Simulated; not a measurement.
# AlGa3N4: freezing in a mode

This session takes AlGa3N4 and sets out to trace the energy along mode 24.

Method: DFT r2SCAN, scalar-relativistic, plane waves, PAW.

1 further run of the same task is left out (set aside as unsound or not needed). Runs told in other sessions of the task aren't counted.

### Step 1. The starting structure

The structure is monoclinic, space group Pm (No. 6). The conventional cell has a = 5.139 Å, b = 3.163 Å, c = 5.477 Å, α = 90.00°, β = 90.04°, γ = 90.00°. Al (site symmetry m) is surrounded by 4 N at 1.89 to 1.90 Å. Ga (site symmetry m) has 4 N at 1.94 to 1.95 Å in its first shell of neighbours. Around Ga (site symmetry m) lie 4 N at 1.94 to 1.96 Å. Ga (site symmetry m) is surrounded by 4 N at 1.95 to 1.96 Å. Around N (site symmetry m) lie 1 Al at 1.89 Å and 3 Ga at 1.95 Å. Around N (site symmetry m) lie 2 Al at 1.90 Å and 2 Ga at 1.96 Å. Around N (site symmetry m) lie 4 Ga at 1.94 to 1.95 Å. Around N (site symmetry m) lie 1 Al at 1.90 Å and 3 Ga at 1.94 Å.

Coordinates:

```cif
data_structure
_symmetry_space_group_name_H-M 'P 1'
_symmetry_Int_Tables_number 1
_cell_length_a 5.1389
_cell_length_b 3.1634
_cell_length_c 5.4770
_cell_angle_alpha 90.000
_cell_angle_beta 90.038
_cell_angle_gamma 90.000
_cell_volume 89.04
loop_
_atom_site_label
_atom_site_type_symbol
_atom_site_fract_x
_atom_site_fract_y
_atom_site_fract_z
_atom_site_occupancy
Al1 Al 0.00058 0.50000 0.66730 1
Ga1 Ga 0.49917 0.50000 0.33506 1
Ga2 Ga 0.49925 0.00000 0.83146 1
Ga3 Ga 0.99986 0.00000 0.16619 1
N1 N 0.11941 0.50000 0.34060 1
N2 N 0.11733 0.00000 0.82593 1
N3 N 0.62024 0.00000 0.16619 1
N4 N 0.63175 0.50000 0.66727 1
```

It goes back to an entry of the Materials Project, which need not be the stable form.

It is the result of an earlier relaxation at this level (volume 11.13 Å³/atom; gap on the mesh: 2.89 eV).

### Step 2. Zero of energy

Reference values: F = -13457.6176 eV; pressure 0.00 GPa; largest force 0.002 eV/Å; gap on the mesh 2.89 eV. It was computed beforehand with the settings of the runs below.

### Step 3. The scan: freezing in a mode

Mode 24 of the phonon run on this cell, counted from the lowest, is frozen in: each atom moves by x times its row below, so x is the largest displacement.

```
atom      ux     uy      uz
 Al1   0.204  0.000  -0.080
 Ga2   0.035  0.000  -0.017
 Ga3  -0.029  0.000   0.005
 Ga4  -0.038  0.000  -0.014
  N5  -0.300  0.000   0.954
  N6  -0.077  0.000  -0.709
  N7   0.261  0.000   0.503
  N8  -0.116  0.000  -0.463
```

### Step 4. Point x = -0.300 Å

input.yaml reads:

```yaml
crystal:
  lattice:
    - [5.1389202019, 0.0, 1.71885e-05]
    - [0.0, 3.1634143063, 0.0]
    - [-0.0036943786, 0.0, 5.4769945779]
  atoms:
    - { symbol: Al, position: [-0.0113030442, 0.5, 0.6716863325] }
    - { symbol: Ga, position: [0.4971354757, 0.5, 0.3360106017] }
    - { symbol: Ga, position: [0.5009463881, 0.0, 0.8311569824] }
    - { symbol: Ga, position: [1.0020865966, 0.0, 0.1669852166] }
    - { symbol: "N", position: [0.1368976627, 0.5, 0.2883519636] }
    - { symbol: "N", position: [0.1218759434, 0.0, 0.8647701025] }
    - { symbol: "N", position: [0.6049568771, 0.0, 0.1386271556] }
    - { symbol: "N", position: [0.6385159771, 0.5, 0.6926055672] }
basis:
  ecutwfc: 500
kpoints:
  mp_grid: { grid: [6, 8, 4] }
hamiltonian:
  xc: r2scan
scf:
  occupations: { method: gaussian, width: 0.05 }
output:
  forces: true
  stress: true
  eigenvalues: true
```

Command:

```console
$ dft run input.yaml --threads 2 --pin off --max-ram 5120MiB --backend cpu --events-out ev --progress --plain --runs-dir out
```

The log of the run, cut to the lines that bear on the results:

```text
Warning: RAYON_NUM_THREADS=2 ignored (pool sized by the plan → 2); use --threads N
[...]
Pseudopotentials: kind: paw
Pseudopotential: Al, paw, valence charge 3, recommended cutoff 500 eV (meta_gga), Al.paw
Pseudopotential: Ga, paw, valence charge 13, recommended cutoff 500 eV (meta_gga), Ga.paw
Pseudopotential: N, paw, valence charge 5, recommended cutoff 500 eV (meta_gga), N.paw
Functional definition: r2SCAN
[...]
Crystal: 8 atoms, lattice volume = 89.037 Å³
Basis set: ecut = 500 eV, 2239 PW (Γ), exchange–correlation on 160×96×160 points (64 copies of the dense FFT grid, shifted against one another)
Bands: 39, of which v1, the nominal top of the filled ones, is band 31 counted from 1 (30 counted from 0)
Symmetry: 2 space group operations
Space group: Pm (ITA 6), of the structure as read, at distance tolerance 4.5e-5 Å
k-points: 70 of 192 (time reversal used)
[...]
SCF iter   1: F=—  HF=-13455.119059 eV  |F-HF|=—  |Δ(HF+E_count)|=         —  Δρ=1.15e-2  dr2=6.97e-2  dr2_τ=4.62e-1  ethr=1.77e-3  ⟨swp⟩=6.5  Hψ=11226  notcnv=0  defer=21
[...]
SCF iter   8: F=-13455.278130 eV  HF=-13455.278130 eV  |F-HF|=5.41e-8  |Δ(HF+E_count)|=   5.11e-8  Δρ=8.51e-6  dr2=7.19e-8  dr2_τ=3.72e-9  ethr=1.61e-10  ⟨swp⟩=9.6  Hψ=11815  notcnv=0
[...]
SCF converged after 8 iterations
Free energy (F): -13455.278130 eV
[...]
E sigma→0 (E₀):  -13455.278130 eV
Fermi energy:    10.362211 eV
[...]
--- Forces (eV/Å), atoms counted from 1 ---
  atom   1  Al     2.46388868     0.00000000     0.70962708
  atom   2  Ga     1.15150858    -0.00000000    -0.94940034
  atom   3  Ga    -1.63704000    -0.00000000    -1.00115807
  atom   4  Ga    -2.17090341     0.00000000     1.00013050
  atom   5  N     -1.28916505     0.00000000     4.82519829
  atom   6  N      0.11273808    -0.00000000    -6.81106719
  atom   7  N      2.34562788     0.00000000     5.22046105
  atom   8  N     -0.97677272    -0.00000000    -2.99375442
[...]
--- Stress (GPa, compression-positive) ---
        7.071998       0.000000      -0.358459
        0.000000       5.738953       0.000000
       -0.358428       0.000000      10.171229
  P = ⅓ Tr σ = 7.6607 GPa (76.607 kbar)
--- Band table (eV; the first three rows and the last of 70) ---
[...]
```

Run time: 6.6 s. Hardware: 2 threads of AMD EPYC 9R45 (Zen 5), shared host; peak memory 0.66 GiB.

### Step 5. Point x = 0.225 Å

input.yaml reads:

```yaml
crystal:
  lattice:
    - [5.1389202019, 0.0, 1.71885e-05]
    - [0.0, 3.1634143063, 0.0]
    - [-0.0036943786, 0.0, 5.4769945779]
  atoms:
    - { symbol: Al, position: [0.0094973324, 0.5, 0.6640071626] }
    - { symbol: Ga, position: [0.5006981453, 0.5, 0.3343482716] }
    - { symbol: Ga, position: [0.4979797944, 0.0, 0.8316821364] }
    - { symbol: Ga, position: [0.9981917998, 0.0, 0.1655960115] }
    - { symbol: "N", position: [0.10629958, 0.5, 0.3797878375] }
    - { symbol: "N", position: [0.113922367, 0.0, 0.7968017384] }
    - { symbol: "N", position: [0.6317015545, 0.0, 0.186868633] }
    - { symbol: "N", position: [0.6266755368, 0.5, 0.6482645175] }
basis:
  ecutwfc: 500
kpoints:
  mp_grid: { grid: [6, 8, 4] }
hamiltonian:
  xc: r2scan
scf:
  occupations: { method: gaussian, width: 0.05 }
output:
  forces: true
  stress: true
  eigenvalues: true
```

Command:

```console
$ dft run input.yaml --threads 2 --pin off --max-ram 5120MiB --backend cpu --events-out ev --progress --plain --runs-dir out
```

The log of the run, cut to the lines that bear on the results:

```text
[...]
SCF converged after 8 iterations
Free energy (F): -13455.955677 eV
[...]
E sigma→0 (E₀):  -13455.955677 eV
Fermi energy:    10.216356 eV
[...]
--- Forces (eV/Å), atoms counted from 1 ---
  atom   1  Al    -3.16393652     0.00000000     3.87405300
  atom   2  Ga    -1.10800685     0.00000000     0.13765033
  atom   3  Ga     0.62313319    -0.00000000    -0.56327356
  atom   4  Ga     0.92197837     0.00000000     0.78719957
  atom   5  N      2.73718188    -0.00000000    -8.71302703
  atom   6  N      0.69295695     0.00000000     3.75180785
  atom   7  N     -1.40553866    -0.00000000    -2.44204600
  atom   8  N      0.70219366     0.00000000     3.16764336
[...]
--- Stress (GPa, compression-positive) ---
        0.975580      -0.000000      -3.093123
       -0.000000       3.102888       0.000000
       -3.093254       0.000000      12.464102
  P = ⅓ Tr σ = 5.5142 GPa (55.142 kbar)
--- Band table (eV; the first three rows and the last of 70) ---
[...]
```

Run time: 6.5 s. Hardware: 2 threads of AMD EPYC 9R45 (Zen 5), shared host; peak memory 0.66 GiB.

### Step 6. At x = -0.150 Å

input.yaml reads:

```yaml
crystal:
  lattice:
    - [5.1389202019, 0.0, 1.71885e-05]
    - [0.0, 3.1634143063, 0.0]
    - [-0.0036943786, 0.0, 5.4769945779]
  atoms:
    - { symbol: Al, position: [-0.0053600794, 0.5, 0.669492284] }
    - { symbol: Ga, position: [0.4981533813, 0.5, 0.3355356503] }
    - { symbol: Ga, position: [0.5000987899, 0.0, 0.8313070264] }
    - { symbol: Ga, position: [1.0009737975, 0.0, 0.1665883008] }
    - { symbol: "N", position: [0.1281553534, 0.5, 0.314476499] }
    - { symbol: "N", position: [0.119603493, 0.0, 0.8453505699] }
    - { symbol: "N", position: [0.6125982135, 0.0, 0.1524104349] }
    - { symbol: "N", position: [0.6351329942, 0.5, 0.6799366958] }
basis:
  ecutwfc: 500
kpoints:
  mp_grid: { grid: [6, 8, 4] }
hamiltonian:
  xc: r2scan
scf:
  occupations: { method: gaussian, width: 0.05 }
output:
  forces: true
  stress: true
  eigenvalues: true
```

Command:

```console
$ dft run input.yaml --threads 2 --pin off --max-ram 5120MiB --backend cpu --events-out ev --progress --plain --runs-dir out
```

The log of the run, cut to the lines that bear on the results:

```text
[...]
SCF converged after 8 iterations
Free energy (F): -13457.010383 eV
[...]
E sigma→0 (E₀):  -13457.010383 eV
Fermi energy:    10.369872 eV
[...]
--- Forces (eV/Å), atoms counted from 1 ---
  atom   1  Al     1.34936128     0.00000000     0.02301261
  atom   2  Ga     0.63778265    -0.00000000    -0.43165710
  atom   3  Ga    -0.69077508    -0.00000000    -0.15454900
  atom   4  Ga    -0.89180001     0.00000000     0.03673155
  atom   5  N     -0.88979449     0.00000000     2.97853776
  atom   6  N     -0.15011995    -0.00000000    -3.06746161
  atom   7  N      1.10043437     0.00000000     2.27506470
  atom   8  N     -0.46492982    -0.00000000    -1.65967934
[...]
--- Stress (GPa, compression-positive) ---
        2.410514       0.000000       0.283091
        0.000000       1.557460       0.000000
        0.283118       0.000000       1.971189
  P = ⅓ Tr σ = 1.9797 GPa (19.797 kbar)
--- Band table (eV; the first three rows and the last of 70) ---
[...]
```

Run time: 6.5 s. Hardware: 2 threads of AMD EPYC 9R45 (Zen 5), shared host; peak memory 0.66 GiB.

### Step 7. Point x = 0.075 Å

input.yaml reads:

```yaml
crystal:
  lattice:
    - [5.1389202019, 0.0, 1.71885e-05]
    - [0.0, 3.1634143063, 0.0]
    - [-0.0036943786, 0.0, 5.4769945779]
  atoms:
    - { symbol: Al, position: [0.0035543677, 0.5, 0.6662012111] }
    - { symbol: Ga, position: [0.4996802397, 0.5, 0.3348232231] }
    - { symbol: Ga, position: [0.4988273926, 0.0, 0.8315320924] }
    - { symbol: Ga, position: [0.9993045989, 0.0, 0.1659929272] }
    - { symbol: "N", position: [0.1150418893, 0.5, 0.3536633021] }
    - { symbol: "N", position: [0.1161948174, 0.0, 0.816221271] }
    - { symbol: "N", position: [0.6240602181, 0.0, 0.1730853537] }
    - { symbol: "N", position: [0.6300585197, 0.5, 0.6609333888] }
basis:
  ecutwfc: 500
kpoints:
  mp_grid: { grid: [6, 8, 4] }
hamiltonian:
  xc: r2scan
scf:
  occupations: { method: gaussian, width: 0.05 }
output:
  forces: true
  stress: true
  eigenvalues: true
```

Command:

```console
$ dft run input.yaml --threads 2 --pin off --max-ram 5120MiB --backend cpu --events-out ev --progress --plain --runs-dir out
```

The log of the run, cut to the lines that bear on the results:

```text
[...]
SCF converged after 8 iterations
Free energy (F): -13457.450339 eV
[...]
E sigma→0 (E₀):  -13457.450339 eV
Fermi energy:    10.314318 eV
[...]
--- Forces (eV/Å), atoms counted from 1 ---
  atom   1  Al    -0.84932273     0.00000000     0.54668627
  atom   2  Ga    -0.35367709     0.00000000     0.13718305
  atom   3  Ga     0.25752257    -0.00000000    -0.10603352
  atom   4  Ga     0.34836198     0.00000000     0.19848177
  atom   5  N      0.68348264    -0.00000000    -2.15200565
  atom   6  N      0.18379521     0.00000000     1.34730137
  atom   7  N     -0.50058891    -0.00000000    -0.93185775
  atom   8  N      0.23053044     0.00000000     0.96026805
[...]
--- Stress (GPa, compression-positive) ---
       -0.309603       0.000000      -0.575821
        0.000000       0.297030       0.000000
       -0.575895       0.000000       1.723578
  P = ⅓ Tr σ = 0.5703 GPa (5.703 kbar)
--- Band table (eV; the first three rows and the last of 70) ---
[...]
```

Run time: 6.6 s. Hardware: 2 threads of AMD EPYC 9R45 (Zen 5), shared host; peak memory 0.64 GiB.

### Step 8. At x = 0.300 Å

input.yaml reads:

```yaml
crystal:
  lattice:
    - [5.1389202019, 0.0, 1.71885e-05]
    - [0.0, 3.1634143063, 0.0]
    - [-0.0036943786, 0.0, 5.4769945779]
  atoms:
    - { symbol: Al, position: [0.0124688148, 0.5, 0.6629101383] }
    - { symbol: Ga, position: [0.5012070981, 0.5, 0.3341107959] }
    - { symbol: Ga, position: [0.4975559953, 0.0, 0.8317571584] }
    - { symbol: Ga, position: [0.9976354002, 0.0, 0.1653975536] }
    - { symbol: "N", position: [0.1019284253, 0.5, 0.3928501052] }
    - { symbol: "N", position: [0.1127861418, 0.0, 0.7870919721] }
    - { symbol: "N", position: [0.6355222227, 0.0, 0.1937602726] }
    - { symbol: "N", position: [0.6249840453, 0.5, 0.6419300818] }
basis:
  ecutwfc: 500
kpoints:
  mp_grid: { grid: [6, 8, 4] }
hamiltonian:
  xc: r2scan
scf:
  occupations: { method: gaussian, width: 0.05 }
output:
  forces: true
  stress: true
  eigenvalues: true
```

Command:

```console
$ dft run input.yaml --threads 2 --pin off --max-ram 5120MiB --backend cpu --events-out ev --progress --plain --runs-dir out
```

The log of the run, cut to the lines that bear on the results:

```text
[...]
SCF converged after 8 iterations
Free energy (F): -13454.472377 eV
[...]
E sigma→0 (E₀):  -13454.472377 eV
Fermi energy:    10.169688 eV
[...]
--- Forces (eV/Å), atoms counted from 1 ---
  atom   1  Al    -4.80531546     0.00000000     7.40906163
  atom   2  Ga    -1.50890506    -0.00000000    -0.05636851
  atom   3  Ga     0.73769142    -0.00000000    -0.87115231
  atom   4  Ga     1.17669836     0.00000000     1.09093079
  atom   5  N      4.25775604    -0.00000000   -13.78968733
  atom   6  N      0.99131867     0.00000000     4.82262663
  atom   7  N     -1.80486291    -0.00000000    -3.03677586
  atom   8  N      0.95540484     0.00000000     4.43131443
[...]
--- Stress (GPa, compression-positive) ---
        2.603566      -0.000000      -5.350619
       -0.000000       5.570940       0.000000
       -5.350619       0.000000      22.799877
  P = ⅓ Tr σ = 10.3248 GPa (103.248 kbar)
--- Band table (eV; the first three rows and the last of 70) ---
[...]
```

It took 6.5 s on 2 threads of AMD EPYC 9R45 (Zen 5), shared host; peak memory 0.66 GiB.

(Continued in part 2 of 2.)
